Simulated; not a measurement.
# Bi: response to strain

Aim: deform Bi (zz strain of -1 %) and compute stress, forces and field gradients with LAPW, PAW and all-electron datasets made for the crystal.

Computed with an electronic-structure code (DFT LDA, scalar-relativistic, unless a step's input says otherwise).

**1. The structure to begin with**

Symmetry: R-3m, No. 166, trigonal system. Conventional cell: a = 4.546 Å, b = 4.546 Å, c = 11.862 Å, α = 90.00°, β = 90.00°, γ = 120.00°. Bi (site symmetry 3m) is surrounded by 6 Bi at 3.07 to 3.53 Å.

Coordinates:

```
Bi
1.0
     2.27300    1.31232    3.95400
    -2.27300    1.31232    3.95400
     0.00000   -2.62463    3.95400
Bi
2
Direct
  0.23389 0.23389 0.23389
  0.76611 0.76611 0.76611
```

Atoms are numbered in the order of the input: Bi1, Bi2.

**2. After the deformation**

Space group R-3m before, R-3m after.

**3. All-electron LAPW**

input.yaml

```yaml
crystal:
  lattice:
    - [2.2729996784, 1.3123169762, 3.91446]
    - [-2.2729996784, 1.3123169762, 3.91446]
    - [0.0, -2.6246339523, 3.91446]
  atoms:
    - { symbol: Bi, position: [0.23389, 0.23389, 0.23389] }
    - { symbol: Bi, position: [0.76611, 0.76611, 0.76611] }
kpoints:
  mp_grid: { grid: [11, 11, 11] }
  band_path:
    path:
      - [0.0, 0.0, 0.0]
      - [0.5, 0.5, 0.5]
      - [0.7584056137, 0.2415943863, 0.5]
      - [0.5, -0.2415943863, 0.2415943863]
      - [0.5, 0.0, 0.0]
      - [0.0, 0.0, 0.0]
      - [0.3707971932, -0.3707971932, 0.0]
      - [0.6292028068, 0.0, 0.3707971932]
      - [0.5, 0.0, 0.5]
    npoints: 5
scf:
  occupations: { method: fermi_dirac, width: 0.03 }
hamiltonian:
  xc: lda
  pseudopotentials: { kind: all_electron, lapw: { basis_error: 0.00025 } }
output:
  forces: true
  stress: true
  eigenvalues: true
```

Run with:

```bash
dft run input.yaml --threads 1 --pin off --max-ram 3072MiB --backend cpu --events-out ev --progress --plain --runs-dir out
```

Log, cut to the lines that bear on the results:

```text
LAPW: plane waves up to 8.075 Å⁻¹, error target 2.5e-4 eV per atom; small_component_spin mean_spin; Bi in spheres of 1.531 Å, 37 of its electrons in bands, Dirac shells []
[...]
Pseudopotentials: kind: all_electron
Pseudopotential: Bi, LAPW, valence charge 37, Koelling and Harmon's equation, gaussian nucleus
Functional definition: SPW92
[...]
Crystal: 2 atoms, lattice volume = 70.059 Å³
Basis set: ecut = 248.45119206500755 eV, 623 PW (Γ), FFT grids on a1−a3, a2−a3, a3, exchange–correlation at level 2
Bands: 45, of which v1, the nominal top of the filled ones, is band 37 counted from 1 (36 counted from 0)
Symmetry: 12 space group operations
Space group: R-3m (ITA 166), of the structure as read, at distance tolerance 4.1e-5 Å
k-points: 146 of 1331
[...]
SCF iter   1: F=—  HF=-1170791.033411 eV  |F-HF|=—  |Δ(HF+E_count)|=         —  Δρ=9.00e-3  dr2=5.16e-2  ethr=6.95e-5  ⟨swp⟩=3.0  Hψ=41136  notcnv=0
[...]
the basis was enlarged: its passes take 303.6 KiB over the memory plan, 1 of 1 planned eigensolver slots
[...]
SCF iter   7: F=-1170791.014357 eV  HF=-1170791.014357 eV  |F-HF|=4.42e-9  |Δ(HF+E_count)|=   1.93e-7  Δρ=2.67e-6  dr2=6.18e-9  ethr=4.49e-10  ⟨swp⟩=2.9  Hψ=19427  notcnv=0
[...]
NSCF: frozen V_eff on 41 k-points
SCF converged after 7 iterations
Free energy (F): -1170791.014357 eV
[...]
E sigma→0 (E₀):  -1170791.014046 eV
Entropy (-TS):   -0.000622 eV (-0.311 meV/atom)
Fermi energy:    13.052368 eV
[...]
--- Forces (eV/Å), atoms counted from 1 ---
  atom   1  Bi     0.00000000     0.00000000     0.10047429
  atom   2  Bi    -0.00000000    -0.00000000    -0.10047429
[...]
--- Stress (GPa, compression-positive) ---
       -1.561085       0.000000       0.000000
        0.000000      -1.561085       0.000000
        0.000000       0.000000      -1.160186
  P = ⅓ Tr σ = -1.4275 GPa (-14.275 kbar)
--- Band table (eV; the first three rows and the last of 146) ---
[...]
```

Run time: 87 s. Hardware: 1 thread of Arm Neoverse V2, shared host; peak memory 0.77 GiB.

Result: pressure -1.43 GPa; no gap; largest force 0.100 eV/Å.

**4. PAW with frozen cores**

input.yaml

```yaml
crystal:
  lattice:
    - [2.2729996784, 1.3123169762, 3.91446]
    - [-2.2729996784, 1.3123169762, 3.91446]
    - [0.0, -2.6246339523, 3.91446]
  atoms:
    - { symbol: Bi, position: [0.23389, 0.23389, 0.23389] }
    - { symbol: Bi, position: [0.76611, 0.76611, 0.76611] }
kpoints:
  mp_grid: { grid: [11, 11, 11] }
scf:
  occupations: { method: fermi_dirac, width: 0.03 }
hamiltonian:
  xc: lda
  pseudopotentials: { kind: paw }
output:
  forces: true
  stress: true
  eigenvalues: true
  efg: { contact_densities: true }
```

Run with:

```bash
dft run input.yaml --threads 1 --pin off --max-ram 3072MiB --backend cpu --events-out ev --progress --plain --runs-dir out
```

Log, cut to the lines that bear on the results:

```text
Bi: output.efg is read without spin–orbit coupling, which moves field gradients at and beside such atoms by some per cent and up to a factor of two; PAW files take it under magnetization.noncollinear and magnetization.spin_orbit
[...]
Pseudopotentials: kind: paw
Pseudopotential: Bi, paw, valence charge 15, recommended cutoff 420 eV (normal)
[... 1 set-up line as earlier in the session ...]
[...]
Crystal: 2 atoms, lattice volume = 70.059 Å³
Basis set: ecut = 420 eV, 1381 PW (Γ)
Bands: 19, of which v1, the nominal top of the filled ones, is band 15 counted from 1 (14 counted from 0)
[... 2 set-up lines as earlier in the session ...]
k-points: 146 of 1331
[...]
SCF iter   1: F=—  HF=-24171.711149 eV  |F-HF|=—  |Δ(HF+E_count)|=         —  Δρ=3.28e-3  dr2=3.92e-3  ethr=1.77e-3  ⟨swp⟩=6.5  Hψ=14049  notcnv=0
[...]
  atom   2  Bi    -0.00000000    -0.00000000    -0.09911129
[...]
--- Stress (GPa, compression-positive) ---
       -1.581086       0.000000       0.000000
        0.000000      -1.581086       0.000000
        0.000000       0.000000      -1.178107
  P = ⅓ Tr σ = -1.4468 GPa (-14.468 kbar)
--- PAW observables at the nuclei: V_zz in 10²¹ V/m², potentials from the cell's mean, atoms counted from 1 ---
  atom   1  Bi V_zz =    -3.977535   η = 0.0000   by run symmetry: allowed
            electrostatic potential = -17830.815530 V   contact ρ = 17837503.045318 e/Å³
  atom   2  Bi V_zz =    -3.977535   η = 0.0000   by run symmetry: allowed
            electrostatic potential = -17830.815530 V   contact ρ = 17837503.045318 e/Å³
--- Band table (eV; the first three rows and the last of 146) ---
  k-point 0: bands = ["-13.3861", "-13.3861", "-13.2292", "-13.2292", "-13.2087", "-13.0376", "-13.0260", "-13.0260", "-12.9024", "-12.9024", "-3.7266", "1.9068", "8.0141", "8.1818", "8.1818", "11.9262", "12.3959", "12.3959", "15.1601"]
[...]
```

Run time: 10 s. Hardware: 1 thread of Arm Neoverse V2, shared host; peak memory 0.47 GiB.

This run gives: pressure -1.45 GPa; no gap; largest force 0.099 eV/Å; Vzz Bi1 -3.98 (η = 0.00) (10²¹ V/m²).

**5. All-electron PAW on datasets made for the crystal**

Changes to input.yaml since step 4:

```diff
@@ -14,3 +14,3 @@
   xc: lda
-  pseudopotentials: { kind: paw }
+  pseudopotentials: { kind: all_electron, datasets: crystal }
 output:
```

Run with:

```bash
dft run input.yaml --threads 1 --pin off --max-ram 3072MiB --backend cpu --events-out ev --progress --plain --runs-dir out
```

Log, cut to the lines that bear on the results:

```text
[...]
Bi: output.efg is read without spin–orbit coupling, which moves field gradients at and beside such atoms by some per cent and up to a factor of two; PAW files take it under magnetization.noncollinear and magnetization.spin_orbit
[...]
[... 1 set-up line as earlier in the session ...]
Pseudopotential: Bi, paw, valence charge 15, recommended cutoff 260 eV (normal), Koelling and Harmon's equation, gaussian nucleus
[... 1 set-up line as earlier in the session ...]
[...]
Crystal: 2 atoms, lattice volume = 70.059 Å³
Basis set: ecut = 260 eV, 665 PW (Γ)
Bands: 19, of which v1, the nominal top of the filled ones, is band 15 counted from 1 (14 counted from 0)
[... 2 set-up lines as earlier in the session ...]
k-points: 146 of 1331
[...]
  atom   1  Bi     0.00000000     0.00000000     0.10054398
  atom   2  Bi     0.00000000    -0.00000000    -0.10054398
[...]
--- Stress (GPa, compression-positive) ---
       -1.561209       0.000000       0.000000
        0.000000      -1.561209       0.000000
       -0.000000       0.000000      -1.160505
  P = ⅓ Tr σ = -1.4276 GPa (-14.276 kbar)
--- PAW observables at the nuclei: V_zz in 10²¹ V/m², potentials from the cell's mean, atoms counted from 1 ---
  atom   1  Bi V_zz =    -3.948255   η = 0.0000   by run symmetry: allowed
            electrostatic potential = -17823.763912 V   contact ρ = 17824327.320394 e/Å³
  atom   2  Bi V_zz =    -3.948255   η = 0.0000   by run symmetry: allowed
            electrostatic potential = -17823.763912 V   contact ρ = 17824327.320394 e/Å³
--- Band table (eV; the first three rows and the last of 146) ---
  k-point 0: bands = ["-9.7387", "-9.7387", "-9.5813", "-9.5813", "-9.5615", "-9.3907", "-9.3785", "-9.3785", "-9.2555", "-9.2555", "-0.0656", "5.5691", "11.6733", "11.8412", "11.8412", "15.5854", "16.0549"]
[...]
```

It took 17 s on 1 thread of Arm Neoverse V2, shared host; peak memory 0.58 GiB.

In short: pressure -1.43 GPa; no gap; largest force 0.101 eV/Å; Vzz Bi1 -3.95 (η = 0.00) (10²¹ V/m²).

**6. Side by side**

Stress (GPa, compression positive):

```csv
method,xx,yy,zz,yz,xz,xy
LAPW,-1.56,-1.56,-1.16,0.00,0.00,0.00
PAW,-1.58,-1.58,-1.18,0.00,0.00,0.00
crystal datasets,-1.56,-1.56,-1.16,0.00,0.00,0.00
```

Forces (eV/Å):

```csv
atom,LAPW x,LAPW y,LAPW z,PAW x,PAW y,PAW z,crystal datasets x,crystal datasets y,crystal datasets z
Bi1,0.000,0.000,0.100,0.000,0.000,0.099,0.000,0.000,0.101
Bi2,0.000,0.000,-0.100,0.000,0.000,-0.099,0.000,0.000,-0.101
```

```
          method  pressure (GPa)  largest force (eV/Å)  Vzz Bi1 (10²¹ V/m²)  SCF cycles, all passes
            LAPW           -1.43                 0.100                    –                       7
             PAW           -1.45                 0.099                -3.98                       6
crystal datasets           -1.43                 0.101                -3.95                       8
```

**7. Summary of results**

| quantity | value |
| --- | --- |
| pressure | LAPW -1.43, PAW -1.45, crystal datasets -1.43 GPa |
| largest shear or deviatoric stress (LAPW) | 0.27 GPa |

What this shows: The largest part of the stress beyond the pressure is 0.27 GPa in size, in the zz component; the atoms are carried along and not relaxed. No run of the undeformed cell stands beside it, so the pressure holds what the given cell had before the change. Crystal datasets: stress within 0.01 GPa of LAPW, forces within 1 meV/Å. Spin-orbit coupling is left out, though the cell holds Bi; in elements this heavy it can shift bands and gaps by tenths of an eV.
